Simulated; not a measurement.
Runs of the program on HfTeSe. Symmetry: P3m1, No. 156, trigonal system. Conventional cell: a = 3.884 Å, b = 3.884 Å, c = 6.770 Å, α = 90.00°, β = 90.00°, γ = 120.00°. Hf (site symmetry 3m) is surrounded by 3 Se at 2.67 Å and 3 Te at 2.89 Å. Around Te (site symmetry 3m) lie 3 Hf at 2.89 Å. Se (site symmetry 3m) has 3 Hf at 2.67 Å as nearest neighbours. The cell comes from a database or a generator and needn't be the stable form of this composition.

```csv
task,level,potentials or basis,k mesh,cutoff (eV),smearing,basis error allowed,mesh quality,gap on the mesh (eV),pressure (GPa),V0 of scaled cells (Å³/atom),B0 (GPa),largest force (eV/Å)
band structure,PBEsol,"all-electron LAPW, scalar-relativistic",8 × 8 × 4,255,fermi-dirac 0.05 eV,0.002 eV/atom,not flagged,-,-1.8,-,-,0.10
single point,PBEsol,"all-electron LAPW, scalar-relativistic",8 × 8 × 4,278,fermi-dirac 0.05 eV,0.001 eV/atom,not flagged,none,-1.8,-,-,0.10
equation of state,LDA,"all-electron LAPW, scalar-relativistic",8 × 8 × 4,-,fermi-dirac 0.05 eV,0.002 eV/atom,not flagged,-,-,27.87,(a),-
equation of state,PBEsol,"all-electron LAPW, scalar-relativistic",8 × 8 × 4,-,fermi-dirac 0.05 eV,0.001 eV/atom,not flagged,-,-,28.67,(b),-
single point,PBEsol,"all-electron LAPW, scalar-relativistic",5 × 5 × 2,255,fermi-dirac 0.03 eV,0.002 eV/atom,coarse,none,-1.8,-,-,0.15
band structure,PBEsol,"all-electron LAPW, non-relativistic",8 × 8 × 4,252,fermi-dirac 0.05 eV,0.002 eV/atom,not flagged,-,0.0,-,-,0.54
phonons,PBEsol,"all-electron LAPW, scalar-relativistic",8 × 8 × 4,277,fermi-dirac 0.05 eV,0.002 eV/atom,not flagged,none,-,-,-,0.10
band structure,PBEsol,all-electron PAW datasets made for the crystal,8 × 8 × 4,380,fermi-dirac 0.05 eV,-,not flagged,-,-1.8,-,-,0.10
```

Alike in all rows: no spin polarisation; cell as given.

Fill in the values left out.

(a) 75; (b) 70.

Caveats: some runs use coarse meshes; this functional lacks dispersion, which binds the layers, so the pressure and a relaxed spacing across them are unreliable (some runs); the cell was scaled at fixed shape and fractional positions, which overstates the stiffness of a crystal with free parameters, most of all of layers and chains (some runs); the k mesh is thin for a metal, which can move the energy by tens of meV per atom (some runs); relativity is left out, which matters for the heavier elements (some runs); a metal's response needs a denser mesh (some runs).

A k mesh can miss the band edges, and the runs leave out spin-orbit coupling on Hf, Se, Te.

A gap of «none» marks a metal or a gap under the smearing width.

Not every run made on this cell is shown here.

Wall times: PBEsol single point (2 runs, 3 atoms), 7.8 to 40 s each; PBEsol band structure (3 runs, 3 atoms), 38 to 56 s each; LDA equation of state (3 atoms), 3.8 min; PBEsol phonon run, 4 min; PBEsol equation of state (3 atoms), 4.6 min. They ran on 2 threads of various Arm Neoverse and Intel Xeon processors. This isn't a like-for-like benchmark. The hosts were shared, and the program was a development build.
